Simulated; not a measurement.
# Ga2O3: freezing in a mode, part 2 of 2

This session takes Ga2O3 and sets out to trace the energy along mode 17.

DFT r2SCAN, scalar-relativistic, plane waves, PAW. The steps go on from the part before.

**8. At x = 0.175 Å**

The input, input.yaml:

```yaml
crystal:
  lattice:
    - [2.4923023535, 1.4389314347, 4.4806666158]
    - [-2.4923023535, 1.4389314347, 4.4806666158]
    - [0.0, -2.8778628693, 4.4806666158]
  atoms:
    - { symbol: Ga, position: [0.3423834522, 0.3423834522, 0.3423834522] }
    - { symbol: Ga, position: [0.1576165478, 0.1576165478, 0.1576165478] }
    - { symbol: Ga, position: [0.6315787556, 0.6315787556, 0.6315787556] }
    - { symbol: Ga, position: [0.8684212444, 0.8684212444, 0.8684212444] }
    - { symbol: O, position: [0.5504445906, 0.9495554094, 0.25] }
    - { symbol: O, position: [0.25, 0.5504445906, 0.9495554094] }
    - { symbol: O, position: [0.9495554094, 0.25, 0.5504445906] }
    - { symbol: O, position: [0.4431921002, 0.0568078998, 0.75] }
    - { symbol: O, position: [0.75, 0.4431921002, 0.0568078998] }
    - { symbol: O, position: [0.0568078998, 0.75, 0.4431921002] }
basis:
  ecutwfc: 500
kpoints:
  mp_grid: { grid: [6, 6, 6] }
hamiltonian:
  xc: r2scan
scf:
  occupations: { method: gaussian, width: 0.05 }
output:
  forces: true
  stress: true
  eigenvalues: true
```

The run is started by

```console
$ dft run input.yaml --threads 2 --pin off --max-ram 5120MiB --backend cpu --events-out ev --progress --plain --runs-dir out
```

Standard output (excerpt; [...] marks lines left out):

```text
[...]
SCF converged after 8 iterations
Free energy (F): -18575.860387 eV
[...]
E sigma→0 (E₀):  -18575.860387 eV
Fermi energy:    10.945563 eV
[...]
--- Forces (eV/Å), atoms counted from 1 ---
  atom   1  Ga     0.00000000     0.00000000     6.24689109
  atom   2  Ga     0.00000000    -0.00000000    -6.24689109
  atom   3  Ga    -0.00000000     0.00000000     4.05381726
  atom   4  Ga    -0.00000000    -0.00000000    -4.05381726
  atom   5  O      0.49522929     0.00000000    -0.00000000
  atom   6  O     -0.24761465     0.42888115    -0.00000000
  atom   7  O     -0.24761465    -0.42888115     0.00000000
  atom   8  O     -0.10302527     0.00000000     0.00000000
[...]
--- Stress (GPa, compression-positive) ---
        6.313890       0.000000       0.000000
        0.000000       6.313890      -0.000000
        0.000000      -0.000000       0.765730
  P = ⅓ Tr σ = 4.4645 GPa (44.645 kbar)
--- Band table (eV; the first three rows and the last of 32) ---
[...]
```

It took 16 s on 2 threads of Oxide Virtual Turin-like (Zen 5), shared host; peak memory 0.69 GiB.

**9. At x = 0.125 Å**

The input, input.yaml:

```yaml
crystal:
  lattice:
    - [2.4923023535, 1.4389314347, 4.4806666158]
    - [-2.4923023535, 1.4389314347, 4.4806666158]
    - [0.0, -2.8778628693, 4.4806666158]
  atoms:
    - { symbol: Ga, position: [0.3461031368, 0.3461031368, 0.3461031368] }
    - { symbol: Ga, position: [0.1538968632, 0.1538968632, 0.1538968632] }
    - { symbol: Ga, position: [0.6352984402, 0.6352984402, 0.6352984402] }
    - { symbol: Ga, position: [0.8647015598, 0.8647015598, 0.8647015598] }
    - { symbol: O, position: [0.5513536348, 0.9486463652, 0.25] }
    - { symbol: O, position: [0.25, 0.5513536348, 0.9486463652] }
    - { symbol: O, position: [0.9486463652, 0.25, 0.5513536348] }
    - { symbol: O, position: [0.4441011444, 0.0558988556, 0.75] }
    - { symbol: O, position: [0.75, 0.4441011444, 0.0558988556] }
    - { symbol: O, position: [0.0558988556, 0.75, 0.4441011444] }
basis:
  ecutwfc: 500
kpoints:
  mp_grid: { grid: [6, 6, 6] }
hamiltonian:
  xc: r2scan
scf:
  occupations: { method: gaussian, width: 0.05 }
output:
  forces: true
  stress: true
  eigenvalues: true
```

The run is started by

```console
$ dft run input.yaml --threads 2 --pin off --max-ram 5120MiB --backend cpu --events-out ev --progress --plain --runs-dir out
```

Standard output (excerpt; [...] marks lines left out):

```text
Warning: RAYON_NUM_THREADS=2 ignored (pool sized by the plan → 2); use --threads N
[...]
Pseudopotentials: kind: paw
Pseudopotential: Ga, paw, valence charge 13, recommended cutoff 500 eV (meta_gga), Ga.paw
Pseudopotential: O, paw, valence charge 6, recommended cutoff 500 eV (meta_gga), O.paw
Functional definition: r2SCAN
[...]
Crystal: 10 atoms, lattice volume = 96.413 Å³
Basis set: ecut = 500 eV, 2429 PW (Γ), exchange–correlation on 160×160×160 points (64 copies of the dense FFT grid, shifted against one another)
Bands: 54, of which v1, the nominal top of the filled ones, is band 44 counted from 1 (43 counted from 0)
Symmetry: 6 space group operations
Space group: R32 (ITA 155), of the structure as read, at distance tolerance 4.6e-5 Å
k-points: 32 of 216 (time reversal used)
[...]
SCF converged after 8 iterations
Free energy (F): -18576.745902 eV
[...]
E sigma→0 (E₀):  -18576.745902 eV
Fermi energy:    10.829973 eV
[...]
--- Forces (eV/Å), atoms counted from 1 ---
  atom   1  Ga     0.00000000     0.00000000     4.21920545
  atom   2  Ga     0.00000000    -0.00000000    -4.21920545
  atom   3  Ga    -0.00000000     0.00000000     3.11470803
  atom   4  Ga    -0.00000000    -0.00000000    -3.11470803
  atom   5  O      0.25829452     0.00000000     0.00000000
  atom   6  O     -0.12914726     0.22368961    -0.00000000
  atom   7  O     -0.12914726    -0.22368961     0.00000000
  atom   8  O     -0.04024296     0.00000000     0.00000000
[...]
--- Stress (GPa, compression-positive) ---
        3.223487       0.000000       0.000000
       -0.000000       3.223487      -0.000000
        0.000000      -0.000000       0.343781
  P = ⅓ Tr σ = 2.2636 GPa (22.636 kbar)
--- Band table (eV; the first three rows and the last of 32) ---
[...]
```

Run time: 14 s. Hardware: 2 threads of Oxide Virtual Turin-like (Zen 5), shared host; peak memory 0.69 GiB.

**10. At x = 0.075 Å**

The input, input.yaml:

```yaml
crystal:
  lattice:
    - [2.4923023535, 1.4389314347, 4.4806666158]
    - [-2.4923023535, 1.4389314347, 4.4806666158]
    - [0.0, -2.8778628693, 4.4806666158]
  atoms:
    - { symbol: Ga, position: [0.3498228214, 0.3498228214, 0.3498228214] }
    - { symbol: Ga, position: [0.1501771786, 0.1501771786, 0.1501771786] }
    - { symbol: Ga, position: [0.6390181248, 0.6390181248, 0.6390181248] }
    - { symbol: Ga, position: [0.8609818752, 0.8609818752, 0.8609818752] }
    - { symbol: O, position: [0.5522626789, 0.9477373211, 0.25] }
    - { symbol: O, position: [0.25, 0.5522626789, 0.9477373211] }
    - { symbol: O, position: [0.9477373211, 0.25, 0.5522626789] }
    - { symbol: O, position: [0.4450101885, 0.0549898115, 0.75] }
    - { symbol: O, position: [0.75, 0.4450101885, 0.0549898115] }
    - { symbol: O, position: [0.0549898115, 0.75, 0.4450101885] }
basis:
  ecutwfc: 500
kpoints:
  mp_grid: { grid: [6, 6, 6] }
hamiltonian:
  xc: r2scan
scf:
  occupations: { method: gaussian, width: 0.05 }
output:
  forces: true
  stress: true
  eigenvalues: true
```

The run is started by

```console
$ dft run input.yaml --threads 2 --pin off --max-ram 5120MiB --backend cpu --events-out ev --progress --plain --runs-dir out
```

Standard output (excerpt; [...] marks lines left out):

```text
[...]
SCF converged after 8 iterations
Free energy (F): -18577.334210 eV
[...]
E sigma→0 (E₀):  -18577.334210 eV
Fermi energy:    10.692078 eV
[...]
--- Forces (eV/Å), atoms counted from 1 ---
  atom   1  Ga     0.00000000     0.00000000     2.39290674
  atom   2  Ga     0.00000000    -0.00000000    -2.39290674
  atom   3  Ga    -0.00000000     0.00000000     1.99932003
  atom   4  Ga    -0.00000000    -0.00000000    -1.99932003
  atom   5  O      0.10584216     0.00000000    -0.00000000
  atom   6  O     -0.05292108     0.09166200    -0.00000000
  atom   7  O     -0.05292108    -0.09166200     0.00000000
  atom   8  O      0.00022685     0.00000000    -0.00000000
[...]
--- Stress (GPa, compression-positive) ---
        1.156444       0.000000       0.000000
       -0.000000       1.156444      -0.000000
        0.000000      -0.000000       0.106068
  P = ⅓ Tr σ = 0.8063 GPa (8.063 kbar)
--- Band table (eV; the first three rows and the last of 32) ---
[...]
```

Run time: 15 s. Hardware: 2 threads of Oxide Virtual Turin-like (Zen 5), shared host; peak memory 0.69 GiB.

**11. At x = 0.025 Å**

The input, input.yaml:

```yaml
crystal:
  lattice:
    - [2.4923023535, 1.4389314347, 4.4806666158]
    - [-2.4923023535, 1.4389314347, 4.4806666158]
    - [0.0, -2.8778628693, 4.4806666158]
  atoms:
    - { symbol: Ga, position: [0.353542506, 0.353542506, 0.353542506] }
    - { symbol: Ga, position: [0.146457494, 0.146457494, 0.146457494] }
    - { symbol: Ga, position: [0.6427378094, 0.6427378094, 0.6427378094] }
    - { symbol: Ga, position: [0.8572621906, 0.8572621906, 0.8572621906] }
    - { symbol: O, position: [0.5531717231, 0.9468282769, 0.25] }
    - { symbol: O, position: [0.25, 0.5531717231, 0.9468282769] }
    - { symbol: O, position: [0.9468282769, 0.25, 0.5531717231] }
    - { symbol: O, position: [0.4459192327, 0.0540807673, 0.75] }
    - { symbol: O, position: [0.75, 0.4459192327, 0.0540807673] }
    - { symbol: O, position: [0.0540807673, 0.75, 0.4459192327] }
basis:
  ecutwfc: 500
kpoints:
  mp_grid: { grid: [6, 6, 6] }
hamiltonian:
  xc: r2scan
scf:
  occupations: { method: gaussian, width: 0.05 }
output:
  forces: true
  stress: true
  eigenvalues: true
```

The run is started by

```console
$ dft run input.yaml --threads 2 --pin off --max-ram 5120MiB --backend cpu --events-out ev --progress --plain --runs-dir out
```

Standard output (excerpt; [...] marks lines left out):

```text
Warning: RAYON_NUM_THREADS=2 ignored (pool sized by the plan → 2); use --threads N
[...]
Pseudopotentials: kind: paw
Pseudopotential: Ga, paw, valence charge 13, recommended cutoff 500 eV (meta_gga), Ga.paw
Pseudopotential: O, paw, valence charge 6, recommended cutoff 500 eV (meta_gga), O.paw
Functional definition: r2SCAN
[...]
Crystal: 10 atoms, lattice volume = 96.413 Å³
Basis set: ecut = 500 eV, 2429 PW (Γ), exchange–correlation on 160×160×160 points (64 copies of the dense FFT grid, shifted against one another)
Bands: 54, of which v1, the nominal top of the filled ones, is band 44 counted from 1 (43 counted from 0)
Symmetry: 6 space group operations
Space group: R32 (ITA 155), of the structure as read, at distance tolerance 4.6e-5 Å
k-points: 32 of 216 (time reversal used)
[...]
SCF converged after 8 iterations
Free energy (F): -18577.627808 eV
[...]
E sigma→0 (E₀):  -18577.627808 eV
Fermi energy:    10.587758 eV
[...]
--- Forces (eV/Å), atoms counted from 1 ---
  atom   1  Ga     0.00000000     0.00000000     0.75265581
  atom   2  Ga     0.00000000    -0.00000000    -0.75265581
  atom   3  Ga    -0.00000000     0.00000000     0.71020217
  atom   4  Ga    -0.00000000    -0.00000000    -0.71020217
  atom   5  O      0.02126201     0.00000000    -0.00000000
  atom   6  O     -0.01063100     0.01841344    -0.00000000
  atom   7  O     -0.01063100    -0.01841344     0.00000000
  atom   8  O      0.00998075     0.00000000    -0.00000000
[...]
--- Stress (GPa, compression-positive) ---
        0.120965      -0.000000       0.000000
       -0.000000       0.120965      -0.000000
        0.000000      -0.000000      -0.000075
  P = ⅓ Tr σ = 0.0806 GPa (0.806 kbar)
--- Band table (eV; the first three rows and the last of 32) ---
[...]
```

It took 16 s on 2 threads of Oxide Virtual Turin-like (Zen 5), shared host; peak memory 0.69 GiB.

**12. The scan collected**

All points in order; energies are free energies above the reference cell:

| x (Å) | ΔE (meV/cell) | force along the mode (eV/Å) | pressure (GPa) | gap on the mesh (eV) |
| --- | --- | --- | --- | --- |
| -0.200 | 2359.6 | 23.738 | 5.8 | 2.02 |
| -0.100 | 587.5 | 11.764 | 1.4 | 2.99 |
| 0.000 | 0.0 | 0.000 | 0.0 | 3.55 |
| 0.025 | 36.7 | -2.934 | 0.1 | 3.52 |
| 0.050 | 146.7 | -5.871 | 0.4 | 3.42 |
| 0.075 | 330.3 | -8.813 | 0.8 | 3.22 |
| 0.125 | 918.6 | -14.727 | 2.3 | 2.76 |
| 0.150 | 1324.0 | -17.707 | 3.3 | 2.52 |
| 0.175 | 1804.1 | -20.708 | 4.5 | 2.27 |

Not run, since symmetry makes them alike: 0.200 repeats -0.200, -0.150 repeats 0.150, 0.100 repeats -0.100, -0.050 repeats 0.050. Energy, pressure and gap are the same there.

**13. What came out**

The summary covers parts 1 to 2.

```
                                          quantity     value
                   harmonic wavenumber of the mode  338 cm⁻¹
the same from the force at an amplitude of 0.025 Å  338 cm⁻¹
```

The force at the smallest amplitude gives 338 cm⁻¹ against 338 cm⁻¹ from the phonon run, so the curve is close to a parabola there. No sampled point lies below the undisturbed cell. The gap on the mesh stays between 2.02 and 3.55 eV.
